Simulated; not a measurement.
# CdHg2Se3: a trial structure relaxed, part 2 of 4

The task: take a trial cell of CdHg2Se3 to zero force and stress.

DFT PBE, scalar-relativistic, plane waves, PAW. Earlier steps stand in the parts before.

## Step 3: Coarse relaxation

input.yaml reads:

```yaml
crystal:
  lattice:
    - [3.79229022, -2.18947978, 0.0]
    - [3.79229022, 2.18947978, 0.0]
    - [0.0, 0.0, 9.80592972]
  atoms:
    - { symbol: Cd, position: [0.27812569, 0.72187431, 0.0] }
    - { symbol: Hg, position: [0.0, 0.27812569, 0.66666667] }
    - { symbol: Hg, position: [0.72187431, 0.0, 0.33333333] }
    - { symbol: Se, position: [0.50594512, 0.49405488, 0.5] }
    - { symbol: Se, position: [0.0, 0.50594512, 0.16666667] }
    - { symbol: Se, position: [0.49405488, 0.0, 0.83333333] }
basis:
  ecutwfc: 420
kpoints:
  mp_grid: { grid: [6, 6, 2] }
hamiltonian:
  xc: pbe
scf:
  occupations: { method: gaussian, width: 0.1 }
  lower_state_search: "off"
output:
  forces: true
  stress: true
  eigenvalues: true
relax:
  adjacent_minimum: "off"
  f_tol: 0.04
  max_steps: 70
  cell: { stress_tol: 0.4 }
```

Command:

```sh
$ dft run input.yaml --threads 1 --pin off --max-ram 2560MiB --backend cpu --events-out ev --progress --plain --runs-dir out
```

Standard output:

```text
Warning: RAYON_NUM_THREADS=1 ignored (pool sized by the plan → 1); use --threads N
Engine: dft, x86_64-unknown-linux-gnu
Pseudopotentials: kind: paw
Pseudopotential: Cd, paw, valence charge 20, recommended cutoff 420 eV (normal), Cd.paw
Pseudopotential: Hg, paw, valence charge 20, recommended cutoff 420 eV (normal), Hg.paw
Pseudopotential: Se, paw, valence charge 16, recommended cutoff 420 eV (normal), Se.paw
Functional definition: PBE
  parameter kappa = 0.804
  parameter beta = 0.06672455060314922
  exchange = pbe_x(kappa = kappa, mu = beta*pi^2/3)
  correlation = pbe_c(beta = beta)
Crystal: 6 atoms, lattice volume = 162.840 Å³
Basis set: ecut = 420 eV, 3195 PW (Γ), exchange–correlation on 60×60×144 points (8 copies of the dense FFT grid, shifted against one another)
Bands: 65, of which v1, the nominal top of the filled ones, is band 54 counted from 1 (53 counted from 0)
Symmetry: 2 space group operations
Space group: C2 (ITA 5), of the structure as read, at distance tolerance 5.5e-5 Å
k-points: 26 of 72 (time reversal used)
Non-local potential: Cd, projectors of the file, l = 0: 3, l = 1: 2, l = 2: 2, l = 3: 1
Non-local potential: Hg, projectors of the file, l = 0: 3, l = 1: 2, l = 2: 2, l = 3: 1
Non-local potential: Se, projectors of the file, l = 0: 2, l = 1: 2, l = 2: 3, l = 3: 1
PAW form: soft (Blöchl's): semilocal exchange-correlation on the pseudo side does not see the compensation charge
PAW one-centre angular grid: Cd, 590 points (default); XC on 64 Gauss nodes
PAW one-centre angular grid: Hg, 590 points (default); XC on 64 Gauss nodes
PAW one-centre angular grid: Se, 590 points (default); XC on 64 Gauss nodes
Initial density: superposition of atomic densities (neutral atoms: chi_scale 0, normalization atom), corrected by the library's trained network
Initial wavefunctions: pseudopotential atomic-orbital guess
Functional: x = pbe(κ = 0.804, μ = 0.2195149727645171), c = pbe(β = 0.06672455060314922)
SCF iter   1: F=—  HF=-52290.111045 eV  |F-HF|=—  |Δ(HF+E_count)|=         —  Δρ=1.40e-3  dr2=4.03e-3  ethr=1.77e-3  ⟨swp⟩=6.2  Hψ=5925  notcnv=0  defer=30
preconditioner: auto → Resta (q_TF=auto, 2.548 Å⁻¹)  ε∞=4.7  [insulator: Δε(μ)=1.047 eV  Ē_g=11.155 eV  σ=0.100 eV  W_gap=1.00  n_scr=48 (ndim 8)  ℏωp=21.4 eV  f_vac=0.089  D(μ)=0.00/eV (n_scr^D=0)  ε∞_Penn≈4.7]
SCF iter   2: F=—  HF=-52290.114612 eV  |F-HF|=—  |Δ(HF+E_count)|=   3.57e-3  Δρ=6.49e-4  dr2=5.65e-4  ethr=3.73e-6  ⟨swp⟩=2.0  Hψ=2674  notcnv=0  defer=35
SCF iter   3: F=—  HF=-52290.114776 eV  |F-HF|=—  |Δ(HF+E_count)|=   1.64e-4  Δρ=2.46e-4  dr2=9.31e-5  ethr=5.23e-7  ⟨swp⟩=2.0  Hψ=2660  notcnv=0  defer=35
SCF iter   4: F=—  HF=-52290.114877 eV  |F-HF|=—  |Δ(HF+E_count)|=   1.00e-4  Δρ=6.71e-5  dr2=8.82e-6  ethr=8.62e-8  ⟨swp⟩=2.0  Hψ=2660  notcnv=0  defer=35
SCF iter   5: F=—  HF=-52290.114881 eV  |F-HF|=—  |Δ(HF+E_count)|=   4.07e-6  Δρ=2.71e-5  dr2=1.49e-6  ethr=8.16e-9  ⟨swp⟩=2.0  Hψ=2660  notcnv=0  defer=35
SCF iter   6: F=—  HF=-52290.114882 eV  |F-HF|=—  |Δ(HF+E_count)|=   1.03e-6  Δρ=8.70e-6  dr2=1.60e-7  ethr=1.38e-9  ⟨swp⟩=2.1  Hψ=2408  notcnv=0  defer=35
SCF iter   7: F=-52290.114882 eV  HF=-52290.114882 eV  |F-HF|=7.20e-10  |Δ(HF+E_count)|=   9.63e-8  Δρ=3.07e-6  dr2=1.77e-8  ethr=9.26e-11  ⟨swp⟩=9.4  Hψ=7353  notcnv=0
SCF 1 converged in 7 iterations: F = -52290.114882 eV  dr2 = 1.77e-8
relax step   1: F+E_penalty+E_count = -52290.11488179 eV  Δ(F+E_penalty+E_count) = +0.000e0 eV  max|allowed force component| = 5.322e-1 eV/Å  Δτ_max = 0.0000 Å  P = +2.783 GPa  Ω = 162.840 Å³  (7 SCF iters, dr2 threshold 1.00e-7 eV, accepted)
Crystal: 6 atoms, lattice volume = 174.589 Å³
Basis set: ecut = 420 eV, 3437 PW (Γ), exchange–correlation on 60×60×144 points (8 copies of the dense FFT grid, shifted against one another)
Initial density: handed on by an earlier stage of this run
Initial wavefunctions: those handed on with the density
iter 1 solved again at ethr=2.97e-4 eV; its pass at ethr=3.10e-3 eV (dr2=3.21e-1 eV) is discarded
SCF iter   1: F=—  HF=-52290.373691 eV  |F-HF|=—  |Δ(HF+E_count)|=         —  Δρ=1.21e-2  dr2=3.21e-1  ethr=2.97e-4  ⟨swp⟩=1.2  Hψ=8989  notcnv=0
preconditioner: auto → Resta (q_TF=auto, 2.518 Å⁻¹)  ε∞=4.6  [insulator: Δε(μ)=0.889 eV  Ē_g=10.862 eV  σ=0.100 eV  W_gap=1.00  n_scr=48 (ndim 8)  ℏωp=20.7 eV  f_vac=0.113  D(μ)=0.00/eV (n_scr^D=0)  ε∞_Penn≈4.6]
SCF iter   2: F=—  HF=-52290.297430 eV  |F-HF|=—  |Δ(HF+E_count)|=   7.63e-2  Δρ=5.69e-3  dr2=3.88e-2  ethr=2.97e-4  ⟨swp⟩=2.3  Hψ=2127  notcnv=0
SCF iter   3: F=—  HF=-52290.289573 eV  |F-HF|=—  |Δ(HF+E_count)|=   7.86e-3  Δρ=1.35e-3  dr2=2.66e-3  ethr=3.59e-5  ⟨swp⟩=2.0  Hψ=3089  notcnv=0  defer=92
SCF iter   4: F=—  HF=-52290.290152 eV  |F-HF|=—  |Δ(HF+E_count)|=   5.79e-4  Δρ=5.81e-4  dr2=6.91e-4  ethr=2.46e-6  ⟨swp⟩=2.0  Hψ=2769  notcnv=0  defer=92
SCF iter   5: F=—  HF=-52290.290292 eV  |F-HF|=—  |Δ(HF+E_count)|=   1.39e-4  Δρ=2.10e-4  dr2=1.03e-4  ethr=6.40e-7  ⟨swp⟩=2.0  Hψ=2691  notcnv=0  defer=92
SCF iter   6: F=—  HF=-52290.290292 eV  |F-HF|=—  |Δ(HF+E_count)|=   6.21e-7  Δρ=6.74e-5  dr2=1.33e-5  ethr=9.50e-8  ⟨swp⟩=2.0  Hψ=2878  notcnv=0  defer=92
SCF iter   7: F=—  HF=-52290.290301 eV  |F-HF|=—  |Δ(HF+E_count)|=   9.11e-6  Δρ=2.57e-5  dr2=1.72e-6  ethr=1.23e-8  ⟨swp⟩=2.0  Hψ=2724  notcnv=0  defer=92
SCF iter   8: F=-52290.290303 eV  HF=-52290.290302 eV  |F-HF|=2.28e-7  |Δ(HF+E_count)|=   1.04e-6  Δρ=9.44e-6  dr2=2.15e-7  ethr=5.56e-10  ⟨swp⟩=10.2  Hψ=8756  notcnv=0
SCF 2 converged in 8 iterations: F = -52290.290303 eV  dr2 = 2.15e-7
relax step   2: F+E_penalty+E_count = -52290.29030266 eV  Δ(F+E_penalty+E_count) = -1.754e-1 eV  max|allowed force component| = 2.796e-1 eV/Å  Δτ_max = 0.1608 Å  P = -0.812 GPa  Ω = 174.589 Å³  energy of the carried Pulay correction = -2.263e-3 eV  (8 SCF iters, dr2 threshold 6.00e-7 eV, accepted)
Crystal: 6 atoms, lattice volume = 172.262 Å³
Basis set: ecut = 420 eV, 3389 PW (Γ), exchange–correlation on 60×60×144 points (8 copies of the dense FFT grid, shifted against one another)
iter 1 solved again at ethr=1.69e-4 eV; its pass at ethr=3.10e-3 eV (dr2=1.82e-1 eV) is discarded
SCF iter   1: F=—  HF=-52290.453782 eV  |F-HF|=—  |Δ(HF+E_count)|=         —  Δρ=1.16e-2  dr2=1.84e-1  ethr=1.69e-4  ⟨swp⟩=1.6  Hψ=9015  notcnv=0
preconditioner: auto → Resta (q_TF=auto, 2.524 Å⁻¹)  ε∞=4.6  [insulator: Δε(μ)=0.811 eV  Ē_g=10.923 eV  σ=0.100 eV  W_gap=1.00  n_scr=48 (ndim 8)  ℏωp=20.8 eV  f_vac=0.103  D(μ)=0.00/eV (n_scr^D=0)  ε∞_Penn≈4.6]
SCF iter   2: F=—  HF=-52290.394939 eV  |F-HF|=—  |Δ(HF+E_count)|=   5.88e-2  Δρ=5.06e-3  dr2=3.10e-2  ethr=1.69e-4  ⟨swp⟩=2.0  Hψ=2590  notcnv=0
SCF iter   3: F=—  HF=-52290.387125 eV  |F-HF|=—  |Δ(HF+E_count)|=   7.81e-3  Δρ=9.81e-4  dr2=9.82e-4  ethr=2.87e-5  ⟨swp⟩=2.0  Hψ=3380  notcnv=0  defer=50
SCF iter   4: F=—  HF=-52290.387559 eV  |F-HF|=—  |Δ(HF+E_count)|=   4.34e-4  Δρ=3.44e-4  dr2=1.96e-4  ethr=9.09e-7  ⟨swp⟩=2.0  Hψ=3091  notcnv=0  defer=50
SCF iter   5: F=—  HF=-52290.387581 eV  |F-HF|=—  |Δ(HF+E_count)|=   2.18e-5  Δρ=8.67e-5  dr2=1.96e-5  ethr=1.81e-7  ⟨swp⟩=2.0  Hψ=2896  notcnv=0  defer=50
SCF iter   6: F=—  HF=-52290.387590 eV  |F-HF|=—  |Δ(HF+E_count)|=   9.60e-6  Δρ=4.54e-5  dr2=5.73e-6  ethr=1.81e-8  ⟨swp⟩=2.0  Hψ=2659  notcnv=0  defer=50
SCF iter   7: F=-52290.387590 eV  HF=-52290.387590 eV  |F-HF|=3.98e-8  |Δ(HF+E_count)|=   1.26e-7  Δρ=1.25e-5  dr2=4.37e-7  ethr=5.56e-10  ⟨swp⟩=8.8  Hψ=9577  notcnv=0
SCF 3 converged in 7 iterations: F = -52290.387590 eV  dr2 = 4.37e-7
relax step   3: F+E_penalty+E_count = -52290.38759004 eV  Δ(F+E_penalty+E_count) = -9.729e-2 eV  max|allowed force component| = 2.156e-1 eV/Å  Δτ_max = 0.1948 Å  P = -0.689 GPa  Ω = 172.262 Å³  energy of the carried Pulay correction = -1.827e-3 eV  (7 SCF iters, dr2 threshold 6.00e-7 eV, accepted)
[... 12 lines left out ...]
relax step   4: F+E_penalty+E_count = -52290.39632291 eV  Δ(F+E_penalty+E_count) = -8.733e-3 eV  max|allowed force component| = 2.408e-1 eV/Å  Δτ_max = 0.1655 Å  P = +0.235 GPa  Ω = 169.146 Å³  energy of the carried Pulay correction = -1.234e-3 eV  (7 SCF iters, dr2 threshold 6.00e-7 eV, accepted)
[... 12 lines left out ...]
relax step   5: F+E_penalty+E_count = -52290.40316745 eV  Δ(F+E_penalty+E_count) = -6.845e-3 eV  max|allowed force component| = 1.623e-1 eV/Å  Δτ_max = 0.1271 Å  P = +0.143 GPa  Ω = 170.886 Å³  energy of the carried Pulay correction = -1.567e-3 eV  (7 SCF iters, dr2 threshold 6.00e-7 eV, accepted)
[... 12 lines left out ...]
relax step   6: F+E_penalty+E_count = -52290.42321430 eV  Δ(F+E_penalty+E_count) = -2.005e-2 eV  max|allowed force component| = 1.197e-1 eV/Å  Δτ_max = 0.0665 Å  P = -0.284 GPa  Ω = 173.604 Å³  energy of the carried Pulay correction = -2.079e-3 eV  (7 SCF iters, dr2 threshold 6.00e-7 eV, accepted)
[... 12 lines left out ...]
relax step   7: F+E_penalty+E_count = -52290.42941143 eV  Δ(F+E_penalty+E_count) = -6.197e-3 eV  max|allowed force component| = 5.474e-2 eV/Å  Δτ_max = 0.0639 Å  P = +0.112 GPa  Ω = 172.317 Å³  energy of the carried Pulay correction = -1.838e-3 eV  (7 SCF iters, dr2 threshold 6.00e-7 eV, accepted)
[... 12 lines left out ...]
relax step   8: F+E_penalty+E_count = -52290.43221785 eV  Δ(F+E_penalty+E_count) = -2.806e-3 eV  max|allowed force component| = 2.051e-2 eV/Å  Δτ_max = 0.0384 Å  P = +0.032 GPa  Ω = 174.299 Å³  energy of the carried Pulay correction = -2.209e-3 eV  (7 SCF iters, dr2 threshold 1.87e-7 eV, accepted)
Initial wavefunctions: pseudopotential atomic-orbital guess (no wavefunctions were taken with the density)
iter 1 solved again at ethr=2.61e-7 eV; its pass at ethr=3.10e-3 eV (dr2=2.82e-4 eV) is discarded
SCF iter   1: F=—  HF=-52290.411083 eV  |F-HF|=—  |Δ(HF+E_count)|=         —  Δρ=8.26e-4  dr2=3.78e-5  ethr=2.61e-7  ⟨swp⟩=3.0  Hψ=10242  notcnv=0
preconditioner: auto → Resta (q_TF=auto, 2.519 Å⁻¹)  ε∞=4.6  [insulator: Δε(μ)=0.961 eV  Ē_g=10.945 eV  σ=0.100 eV  W_gap=1.00  n_scr=44 (ndim 8)  ℏωp=20.7 eV  f_vac=0.116  D(μ)=0.00/eV (n_scr^D=0)  ε∞_Penn≈4.6]
SCF iter   2: F=—  HF=-52290.428190 eV  |F-HF|=—  |Δ(HF+E_count)|=   1.71e-2  Δρ=4.18e-4  dr2=8.20e-6  ethr=3.50e-8  ⟨swp⟩=2.0  Hψ=2392  notcnv=0
SCF iter   3: F=—  HF=-52290.433820 eV  |F-HF|=—  |Δ(HF+E_count)|=   5.63e-3  Δρ=6.70e-5  dr2=3.77e-7  ethr=7.60e-9  ⟨swp⟩=2.0  Hψ=2392  notcnv=0
SCF iter   4: F=—  HF=-52290.433960 eV  |F-HF|=—  |Δ(HF+E_count)|=   1.41e-4  Δρ=8.68e-6  dr2=7.09e-8  ethr=3.49e-10  ⟨swp⟩=2.0  Hψ=2782  notcnv=0
SCF iter   5: F=—  HF=-52290.433962 eV  |F-HF|=—  |Δ(HF+E_count)|=   1.70e-6  Δρ=2.63e-6  dr2=2.01e-8  ethr=6.56e-11  ⟨swp⟩=2.0  Hψ=2782  notcnv=0
SCF iter   6: F=-52290.433962 eV  HF=-52290.433962 eV  |F-HF|=1.80e-9  |Δ(HF+E_count)|=   5.16e-8  Δρ=9.09e-7  dr2=2.56e-9  ethr=3.56e-12  ⟨swp⟩=3.0  Hψ=5995  notcnv=0
SCF 9 converged in 6 iterations: F = -52290.433962 eV  dr2 = 2.56e-9
relax step   9: F+E_penalty+E_count = -52290.43396218 eV  Δ(F+E_penalty+E_count) = -1.744e-3 eV  max|allowed force component| = 2.027e-2 eV/Å  Δτ_max = 0.0000 Å  P = +0.032 GPa  Ω = 174.299 Å³  stress off target by 8.23e-2 GPa  SCF on the basis re-selected at this cell (its energy is not comparable with the rows above)  (6 SCF iters)
basis re-selected at this cell: Δ(F+E_penalty+E_count) = -1.744e-3 eV, ΔP = -0.000 GPa vs the last step (what re-selecting the basis moved, of the pressure what is left beyond the Pulay correction that the steps carried, after the strain that the cell walked since its last selection, with what the two solves' SCF thresholds leave and, on support functions, any second-order correction that the steps lacked; it is no measure of the basis error at this ecutwfc). This SCF's stress stands 8.23e-2 GPa from its target on what of the cell is left free (relax.cell.stress_tol is 4.00e-1 GPa) and its largest allowed force component is 2.03e-2 eV/Å (relax.f_tol is 4.00e-2 eV/Å): within both
SCF converged after 6 iterations
Free energy (F): -52290.433962 eV
Harris-Foulkes:  -52290.433962 eV  (|F-HF|=1.80e-9)
Internal energy: -52290.433962 eV  (E = F + TS)
E sigma→0 (E₀):  -52290.433962 eV
Fermi energy:    8.258106 eV
--- Per-component energies (eV) ---
  E_band       = -2673.760795
  E_kinetic    = 2064.023240
  E_local      = -17685.479163  (includes V_loc(G=0)·N_el)
  E_nonlocal   = -1607.556613
  E_hartree    = 8180.363656
  E_xc         = -927.905756
  E_vxc        = -1037.468458  (∫ρ·V_xc dr)
  E_paw        = -29707.026997  (= ΣΔE_a)
  E_vpaw       = -768.009254  (= ΣTr[D̂ρ^β])
  E_aug_tail   = 0.000080  (compensation charges beyond the density's cutoff)
  E_ewald      = -12606.852409
  E_smearing   = -0.000000  (= −TS)
  E_closure    = 0.000000  (closes the sum)
  Σ components = -52290.433962   (vs F -52290.433962, Δ=0.00e0)
--- Forces (eV/Å), atoms counted from 1 ---
  atom   1  Cd     0.00000000     0.00150688     0.00000000
  atom   2  Hg    -0.00725325     0.00008812    -0.00815339
  atom   3  Hg     0.00725325     0.00008812     0.00815339
  atom   4  Se     0.00000000     0.00111096     0.00000000
  atom   5  Se    -0.02027151    -0.00139562     0.00920606
  atom   6  Se     0.02027151    -0.00139562    -0.00920606
  max |Σ_I F_I| component: 2.83e-6 eV/Å
--- Stress (GPa, compression-positive) ---
        0.030191       0.000000      -0.002485
        0.000000       0.082291       0.000000
       -0.002485       0.000000      -0.017687
  P = ⅓ Tr σ = 0.0316 GPa (0.316 kbar)
--- Band table (eV; the first three rows and the last of 26) ---
  k-point 0: bands = ["-106.5431", "-106.5431", "-93.9776", "-55.1094", "-55.1088", "-55.0644", "-55.0459", "-55.0250", "-54.9639", "-54.9636", "-54.9144", "-54.9144", "-39.3023", "-39.2983", "-39.1681", "-39.1595", "-39.1594", "-39.1453", "-39.1401", "-39.1401", "-39.1113", "-39.1051", "-39.1051", "-39.0320", "-39.0320", "-39.0278", "-39.0278", "-5.0740", "-4.4282", "-4.4108", "-0.1613", "-0.0122", "0.0268", "0.0380", "0.1215", "0.8488", "1.0424", "1.3026", "1.3198", "1.4495", "1.4755", "1.7270", "1.7443", "1.7766", "1.7899", "3.7048", "3.8337", "6.0829", "6.1144", "6.6596", "6.8826", "7.3085", "7.4679", "7.7533", "8.7373", "10.5105", "10.7108", "11.7486", "12.3166", "13.3583", "13.6037", "13.8499", "14.6852", "15.0208", "15.9939"]
  k-point 1: bands = ["-106.5431", "-106.5431", "-93.9776", "-55.1094", "-55.1088", "-55.0644", "-55.0459", "-55.0250", "-54.9639", "-54.9636", "-54.9144", "-54.9144", "-39.3023", "-39.2983", "-39.1681", "-39.1595", "-39.1594", "-39.1453", "-39.1401", "-39.1401", "-39.1113", "-39.1051", "-39.1051", "-39.0320", "-39.0320", "-39.0278", "-39.0278", "-4.9462", "-4.7979", "-4.1543", "-0.1779", "0.0074", "0.0218", "0.0469", "0.1209", "0.6994", "1.0607", "1.2977", "1.3876", "1.4646", "1.4759", "1.7269", "1.7455", "1.7775", "1.7905", "3.5021", "4.5938", "5.0942", "6.2442", "6.8124", "6.8456", "7.3202", "7.4809", "7.7781", "9.5473", "9.7914", "10.4971", "11.7422", "13.3238", "13.5254", "13.6720", "13.7173", "14.1189", "14.8935", "15.6659"]
  k-point 2: bands = ["-106.5431", "-106.5431", "-93.9776", "-55.1094", "-55.1088", "-55.0645", "-55.0459", "-55.0250", "-54.9639", "-54.9636", "-54.9144", "-54.9144", "-39.3023", "-39.2983", "-39.1681", "-39.1595", "-39.1594", "-39.1453", "-39.1401", "-39.1401", "-39.1113", "-39.1051", "-39.1051", "-39.0320", "-39.0320", "-39.0278", "-39.0278", "-4.9899", "-4.4388", "-4.3666", "-0.1460", "-0.0076", "0.0476", "0.0546", "0.1243", "0.8349", "1.1122", "1.3181", "1.3497", "1.4693", "1.4896", "1.7240", "1.7447", "1.7840", "1.7946", "3.6916", "3.8979", "5.2661", "5.8546", "6.4771", "6.6922", "7.0364", "7.3776", "7.6115", "9.2776", "10.7376", "11.0230", "11.8108", "12.1139", "12.8545", "13.7735", "13.9489", "14.4095", "15.1883", "15.7275"]
  k-point 25: bands = ["-106.5431", "-106.5431", "-93.9776", "-55.1094", "-55.1089", "-55.0645", "-55.0459", "-55.0251", "-54.9640", "-54.9637", "-54.9145", "-54.9145", "-39.3023", "-39.2983", "-39.1681", "-39.1595", "-39.1594", "-39.1452", "-39.1402", "-39.1401", "-39.1113", "-39.1051", "-39.1050", "-39.0320", "-39.0320", "-39.0278", "-39.0277", "-4.7102", "-4.3451", "-4.2271", "-0.0412", "0.0683", "0.1246", "0.1285", "0.1394", "1.0314", "1.1049", "1.3299", "1.3537", "1.4484", "1.5562", "1.8096", "1.8181", "1.8274", "1.8521", "3.5516", "4.0996", "4.4662", "5.2260", "5.7712", "5.9022", "5.9130", "6.6115", "7.0074", "9.6174", "10.3051", "10.3483", "11.4907", "11.7681", "12.2759", "13.8454", "14.6543", "14.9863", "16.3206", "16.6867"]
--- Relaxed structure (8 steps of the walk, 8 accepted, 1 SCFs on fresh bases) ---
  F+E_penalty+E_count = -52290.43396218 eV   max|allowed force component| = 2.027e-2 eV/Å   (the final SCF, on the basis selected at the relaxed cell)
  cell:  # Å, volume = 174.2987 Å³
    - [3.675753717180438, -2.358536983284279, -0.19104261166164085]
    - [3.675753717180438, 2.358536983284279, -0.19104261166164085]
    - [-0.49398920304134913, -5.4843818713273697e-17, 10.078196893723609]
  atoms:
    - { symbol: Cd, position: [0.3641554163512071, 0.6358445836487929, 0.0] }
    - { symbol: Hg, position: [-0.005140100452129599, 0.2819683714545358, 0.6709645267626644] }
    - { symbol: Hg, position: [0.7180316285454642, 0.005140100452129398, 0.3290354732373356] }
    - { symbol: Se, position: [0.5101356187851165, 0.48986438121488346, 0.5] }
    - { symbol: Se, position: [-0.05127212279318743, 0.5359104404364706, 0.1537136662307016] }
    - { symbol: Se, position: [0.4640895595635294, 0.05127212279318751, 0.8462863337692985] }
```

Run time: 2 min. Hardware: 1 thread of Intel Xeon 6975P-C (Granite Rapids), shared host; peak memory 0.57 GiB.

Relaxation path:

```csv
step,E - E(step 1) (eV/cell),largest force component (eV/Å),pressure (GPa),volume (Å³)
1,0.0000,0.5322,2.78,162.84
2,-0.1754,0.2796,-0.81,174.59
3,-0.2727,0.2156,-0.69,172.26
4,-0.2814,0.2408,0.23,169.15
5,-0.2883,0.1623,0.14,170.89
6,-0.3083,0.1197,-0.28,173.60
7,-0.3145,0.0547,0.11,172.32
8,-0.3173,0.0205,0.03,174.30
9,-0.3191,0.0203,0.03,174.30
```

Step 1 is the start. Step 9 repeats the geometry before it on a plane-wave basis chosen anew for that cell, so its energy need not be comparable with the rows above.

Lengths and angles in the start's conventional setting:

|  | before | after | change |
| --- | --- | --- | --- |
| a (Å) | 7.585 | 7.361 | -2.9 % |
| b (Å) | 4.379 | 4.717 | +7.7 % |
| c (Å) | 9.806 | 10.090 | +2.9 % |
| β (°) | 90.00 | 95.78 | +6.4 % |
| volume (Å³/atom) | 27.14 | 29.05 | +7.0 % |
| shortest distance (Å) | 2.490 | 2.512 | +0.9 % |
| space group (0.01 Å) | C2 | C2 | same |

The run keeps the 2 symmetry operations of the start, so it could not have lowered the symmetry.

[end of part 2 of 4]
